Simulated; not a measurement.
# Be₂H (doublet): correlated methods under varied settings at distance Be1–Be2 = 3.412 Å

Aim: run Be₂H (doublet) at one geometry under a spread of methods and options, and see what each costs and gives.

Program: an electronic-structure code, Gaussian basis. Level of theory: the settings change from run to run. These are calculated values, not measurements.

26 further runs of the same task are left out: 14 for a known fault of the program, 8 that didn't finish, 4 set aside as unsound or not needed. Runs told in other sessions of the task aren't counted.

## Step 1: The geometry

The geometry derives from a PBE0/def2-TZVP stationary point (not a proven minimum). One bond is set to the value named and the two fragments are kept rigid.

3 atoms, charge 0, spin multiplicity 2.

Atoms are counted from 1 here; the program's logs count them from 0.

Bond lengths: Be1–H3 1.348 Å.

## Step 2: CASCI(1,2)/STO-3G

Contents of in.yaml:

```yaml
crystal:
  periodic: [false, false, false]
  atoms:
    - {symbol: Be, position_ang: [0.000000, 0.000000, 0.687838]}
    - {symbol: Be, position_ang: [0.000000, 0.000000, -2.724162]}
    - {symbol: H, position_ang: [0.000000, 0.000000, 2.036324]}
basis:
  gaussian: {orbitals: STO-3G}
magnetization: {spin_polarized: false, initial_magnetization: 1}
correlation: {active_space: {window: {electrons: 1, orbitals: 2}, fixed_orbitals: true}}
```

Started as:

```sh
$ dft run in.yaml --threads 1 --pin off --events-out ev --progress --plain --max-ram 2393MiB
```

Output:

```text
Functional definition: HF
  name "HF"
  cite "Fock, Z. Phys. 61, 126 (1930) doi:10.1007/BF01340294"
  parent pbe
  exchange = exact_x
  correlation = 0
129 factors; integrals over basis functions are off by at most 1.8e-3 eV
mean field evaluation 1: about -795.8199 eV, gradient 5.5e0 eV
mean field evaluation 2: about -795.9307 eV, gradient 5.7e0 eV
mean field evaluation 4: about -796.9005 eV, gradient 5.5e-1 eV
mean field evaluation 8: about -796.9026 eV, gradient 1.1e-1 eV
mean field evaluation 16: about -782.5565 eV, gradient 5.4e0 eV
mean field evaluation 32: about -788.0542 eV, gradient 1.4e-1 eV
mean field -796.90288792 eV, -29.2856409708 hartree, gradient 2.4e-6 eV, S^2 0.750000; 4 other end points of the search recorded, 0 dependent functions left out
reference -796.90288792 eV, -29.2856409708 hartree; 5, 4 occupied and 6, 7 virtual orbitals, 129 factors
state -796.90288792 eV, -29.2856409708 hartree
WARN: the results are in doubt because the space or a class takes a part of the degenerate orbitals at 5.6283 eV
Total energy: -796.90288792 eV, -29.2856409708 hartree
In doubt: the space or a class takes a part of the degenerate orbitals at 5.6283 eV
```

It took 0.09 s on 1 thread of AMD EPYC 7B13, shared host.

From the report: 1 determinant; active occupations 1.00, 0.00. With so small a space the active step adds no correlation: the energy is the mean field's. Mind the lines of doubt at the end of the log.

## Step 3: CCSD on UHF/cc-pVDZ

Contents of in.yaml:

```yaml
crystal:
  periodic: [false, false, false]
  atoms:
    - {symbol: Be, position_ang: [0.000000, 0.000000, 0.687838]}
    - {symbol: Be, position_ang: [0.000000, 0.000000, -2.724162]}
    - {symbol: H, position_ang: [0.000000, 0.000000, 2.036324]}
basis:
  gaussian: {orbitals: cc-pVDZ}
magnetization: {spin_polarized: true, initial_magnetization: 1}
hamiltonian: {pseudopotentials: {relativity: scalar}}
correlation: {method: ccsd, electrons: all}
```

The command is unchanged.

Output, cut to the lines that bear on the results:

```text
Functional definition: HF
  name "HF"
  cite "Fock, Z. Phys. 61, 126 (1930) doi:10.1007/BF01340294"
  parent pbe
[...]
304 factors; integrals over basis functions are off by at most 8.4e-4 eV
[...]
mean field -809.01679964 eV, -29.7308190155 hartree, gradient 5.8e-6 eV, S^2 0.950157; 3 other end points of the search recorded, 0 dependent functions left out
determinant -809.01679964 eV, -29.7308190155 hartree, with singles and doubles -811.27528473 eV, -29.8138168116 hartree
determinant -806.64308766 eV, -29.6435867093 hartree, with singles and doubles -808.98683223 eV, -29.7297177334 hartree
reference -809.01679964 eV, -29.7308190155 hartree; 5, 4 occupied and 28, 29 virtual orbitals, 304 factors
second order -1.36817644 eV of doubles, -0.00000000 eV of singles
cycle   1  -2.22413022 eV  change   -8.4e-2 eV  update   2.0e-2
[...]
cycle  13  -2.23207201 eV  change    3.8e-6 eV  update   2.8e-6
Total energy: -811.24887165 eV, -29.8128461491 hartree
Relativity: scalar
```

Run time: 0.72 s. Hardware: 1 thread of AMD EPYC 7B13, shared host.

From the report: ⟨S²⟩ of the determinant 0.950 (pure doublet: 0.75); correlation -2.2321 eV; T1 0.048; largest double amplitude 0.13.

## Step 4: CCSD(T) on ROHF/STO-3G

Contents of in.yaml:

```yaml
crystal:
  periodic: [false, false, false]
  atoms:
    - {symbol: Be, position_ang: [0.000000, 0.000000, 0.687838]}
    - {symbol: Be, position_ang: [0.000000, 0.000000, -2.724162]}
    - {symbol: H, position_ang: [0.000000, 0.000000, 2.036324]}
basis:
  gaussian: {orbitals: STO-3G}
magnetization: {spin_polarized: false, initial_magnetization: 1}
correlation: {method: ccsd_t, electrons: outside_noble_gas}
```

Launched as before.

Output, cut to the lines that bear on the results:

```text
Functional definition: HF
  name "HF"
  cite "Fock, Z. Phys. 61, 126 (1930) doi:10.1007/BF01340294"
  parent pbe
[...]
129 factors; integrals over basis functions are off by at most 1.8e-3 eV
[...]
mean field -796.90288792 eV, -29.2856409708 hartree, gradient 2.4e-6 eV, S^2 0.750000; 5 other end points of the search recorded, 0 dependent functions left out
[...]
determinant -796.90288792 eV, -29.2856409708 hartree, with singles and doubles -798.91420196 eV, -29.3595553987 hartree
determinant -793.80351439 eV, -29.1717410947 hartree, with singles and doubles -795.96324253 eV, -29.2511096396 hartree
determinant -784.28512519 eV, -28.8219467431 hartree, with singles and doubles -785.80376436 eV, -28.8777557032 hartree
2 core orbitals not correlated: weight in the atoms' cores, before any rotation towards them, 1.000 or more for the frozen orbitals, at most 0.000 for the correlated occupied ones
reference -796.90288792 eV, -29.2856409708 hartree; 3, 2 occupied and 6, 7 virtual orbitals, 129 factors
second order -1.00288608 eV of doubles, -0.01119988 eV of singles
cycle   1  -2.01631833 eV  change   -5.0e-3 eV  update   2.4e-3
[...]
cycle   9  -2.02277782 eV  change   -2.1e-7 eV  update   1.8e-6
perturbative correction -0.00964764 eV, -0.0003545444 hartree
Total energy: -798.93531338 eV, -29.3603312290 hartree
```

It took 0.3 s on 1 thread of AMD EPYC 7B13, shared host.

From the report: correlation -2.0324 eV; T1 0.032; largest double amplitude 0.16.

## Step 5: NEVPT4(SD)(1,6)/6-31G

Changes to in.yaml since step 4:

```diff
@@ -7,4 +7,4 @@
 basis:
-  gaussian: {orbitals: STO-3G}
+  gaussian: {orbitals: 6-31G, fitting: {mean_field: def2-universal-jkfit}}
 magnetization: {spin_polarized: false, initial_magnetization: 1}
-correlation: {method: ccsd_t, electrons: outside_noble_gas}
+correlation: {method: fic_nevpt4_sd, electrons: valence, active_space: {window: {electrons: 1, orbitals: 6}}}
```

The command is unchanged.

Output:

```text
Functional definition: HF
  name "HF"
  cite "Fock, Z. Phys. 61, 126 (1930) doi:10.1007/BF01340294"
  parent pbe
  exchange = exact_x
  correlation = 0
120 factors; integrals over basis functions are off by at most 1.0e-1 eV
mean field evaluation 1: about -807.6251 eV, gradient 5.3e0 eV
mean field evaluation 2: about -808.2163 eV, gradient 2.3e0 eV
mean field evaluation 4: about -808.3719 eV, gradient 1.2e-1 eV
mean field evaluation 8: about -797.1453 eV, gradient 3.9e0 eV
mean field evaluation 16: about -797.5109 eV, gradient 6.9e-1 eV
mean field -808.37227483 eV, -29.7071331657 hartree, gradient 1.7e-6 eV, S^2 0.750000; 2 other end points of the search recorded, 0 dependent functions left out
reference -808.37227483 eV, -29.7071331657 hartree; 5, 4 occupied and 15, 16 virtual orbitals, 120 factors
state -808.37227483 eV, -29.7071331657 hartree
state -808.37227483 eV, -29.7071331657 hartree; corrected -810.12596582 eV, -29.7715801208 hartree
WARN: 5 active orbitals are nearly empty or full. The corrections depend on them more than the energy does, and are more stable in an active space without them
Total energy: -810.12596582 eV, -29.7715801208 hartree
```

Wall time 0.6 s (1 thread of AMD EPYC 7B13, shared host).

From the report: 2 determinants; active occupations 1.00, 0.00, 0.00, 0.00, 0.00, 0.00. The report marks this result as in doubt.

## Step 6: CCSD(T) on UHF/def2-SVPD

Contents of in.yaml:

```yaml
crystal:
  periodic: [false, false, false]
  atoms:
    - {symbol: Be, position_ang: [0.000000, 0.000000, 0.687838]}
    - {symbol: Be, position_ang: [0.000000, 0.000000, -2.724162]}
    - {symbol: H, position_ang: [0.000000, 0.000000, 2.036324]}
basis:
  gaussian: {orbitals: def2-SVPD}
magnetization: {spin_polarized: true, initial_magnetization: 1}
correlation: {method: ccsd_t, electrons: outside_noble_gas}
scf: {lower_state_search: full}
output: {forces: true}
```

Same command.

Output, cut to the lines that bear on the results:

```text
Functional definition: HF
  name "HF"
  cite "Fock, Z. Phys. 61, 126 (1930) doi:10.1007/BF01340294"
  parent pbe
[...]
387 factors; integrals over basis functions are off by at most 4.2e-4 eV
[...]
mean field -808.00902720 eV, -29.6937840615 hartree, gradient 1.6e-6 eV, S^2 0.965705; 4 other end points of the search recorded, 0 dependent functions left out
determinant -808.00902720 eV, -29.6937840615 hartree, with singles and doubles -810.08015523 eV, -29.7698966127 hartree
determinant -805.68866695 eV, -29.6085123952 hartree, with singles and doubles -807.78865193 eV, -29.6856854197 hartree
determinant -804.83695382 eV, -29.5772125148 hartree, with singles and doubles -807.71180518 eV, -29.6828613538 hartree
2 core orbitals not correlated: weight in the atoms' cores, before any rotation towards them, 1.000 or more for the frozen orbitals, at most 0.000 for the correlated occupied ones
reference -808.00902720 eV, -29.6937840615 hartree; 3, 2 occupied and 27, 28 virtual orbitals, 387 factors
second order -1.15248801 eV of doubles, -0.00000000 eV of singles
cycle   1  -2.05020739 eV  change   -6.6e-2 eV  update   2.1e-2
[...]
cycle  17  -2.06209806 eV  change    1.9e-7 eV  update   1.2e-7
perturbative correction -0.01776074 eV, -0.0006526951 hartree
[...]
Total energy: -810.08888600 eV, -29.7702174627 hartree
Atom 0 at     0.000000     0.000000     0.687838 Å, force    -0.000000    -0.000000    -0.188106 eV/Å
Atom 1 at     0.000000     0.000000    -2.724162 Å, force    -0.000000    -0.000000     0.203072 eV/Å
Atom 2 at     0.000000     0.000000     2.036324 Å, force     0.000000     0.000000    -0.014966 eV/Å
Dipole moment:    -0.000000    -0.000000    -0.000622 e Å
```

It took 1.3 s on 1 thread of AMD EPYC 7B13, shared host.

From the report: ⟨S²⟩ of the determinant 0.966 (pure doublet: 0.75); correlation -2.0799 eV; T1 0.068; largest double amplitude 0.09.

## Step 7: CCSD(T) on UHF/cc-pVDZ

Changes to in.yaml since step 6:

```diff
@@ -7,6 +7,5 @@
 basis:
-  gaussian: {orbitals: def2-SVPD}
+  gaussian: {orbitals: cc-pVDZ}
 magnetization: {spin_polarized: true, initial_magnetization: 1}
 correlation: {method: ccsd_t, electrons: outside_noble_gas}
-scf: {lower_state_search: full}
-output: {forces: true}
+accuracy: high
```

Launched as before.

Output, cut to the lines that bear on the results:

```text
Functional definition: HF
  name "HF"
  cite "Fock, Z. Phys. 61, 126 (1930) doi:10.1007/BF01340294"
  parent pbe
[...]
632 factors; integrals over basis functions are off by at most 2.9e-9 eV
[...]
mean field -808.88513844 eV, -29.7259805555 hartree, gradient 4.6e-8 eV, S^2 0.950464; 3 other end points of the search recorded, 0 dependent functions left out
determinant -808.88513844 eV, -29.7259805555 hartree, with singles and doubles -811.10624134 eV, -29.8076045817 hartree
determinant -806.51238484 eV, -29.6387834693 hartree, with singles and doubles -808.82434611 eV, -29.7237464788 hartree
2 core orbitals not correlated: weight in the atoms' cores, before any rotation towards them, 1.000 or more for the frozen orbitals, at most 0.000 for the correlated occupied ones
reference -808.88513844 eV, -29.7259805555 hartree; 3, 2 occupied and 28, 29 virtual orbitals, 632 factors
second order -1.32745580 eV of doubles, -0.00000000 eV of singles
cycle   1  -2.18747471 eV  change   -6.4e-2 eV  update   2.0e-2
[...]
cycle  27  -2.19564850 eV  change   1.2e-10 eV  update  3.1e-10
perturbative correction -0.02511759 eV, -0.0009230545 hartree
Total energy: -811.10590453 eV, -29.8075922041 hartree
```

Wall time 1 s (1 thread of AMD EPYC 7B13, shared host).

From the report: ⟨S²⟩ of the determinant 0.950 (pure doublet: 0.75); correlation -2.2208 eV; T1 0.065; largest double amplitude 0.13.

## Step 8: The runs in one table

Where basis and cores are those of an earlier FCI/cc-pVDZ run (-811.1206 eV), and the records show the same count of frozen orbitals and kind of state, the miss against it is given; a blank cell means that this couldn't be shown. † marks a result that the program doubts.

```tsv
level	correlated	functions	energy (eV)	from FCI (meV)	time
CASCI(1,2)/STO-3G †		11	-796.9029		0.09 s
CCSD on UHF/cc-pVDZ (relativity set)	all	33	-811.2489		0.72 s
CCSD(T) on ROHF/STO-3G	outside noble gas	11	-798.9353		0.3 s
NEVPT4(SD)(1,6)/6-31G †	valence	20	-810.1260		0.6 s
CCSD(T) on UHF/def2-SVPD	outside noble gas	32	-810.0889		1.3 s
CCSD(T) on UHF/cc-pVDZ	outside noble gas	33	-811.1059	14.7	1 s
```

## Step 9: Outcome

| quantity | value |
| --- | --- |
| runs | 6 |
| quickest | CASCI(1,2)/STO-3G †, 0.09 s |
| slowest | CCSD(T) on UHF/def2-SVPD, 1.3 s |

**Reading.** Total energies in different bases, with other cores or another treatment of relativity can't be set against each other. CCSD(T) on UHF/def2-SVPD took 14 times as long as CASCI(1,2)/STO-3G †; the jobs differ in more than the method.
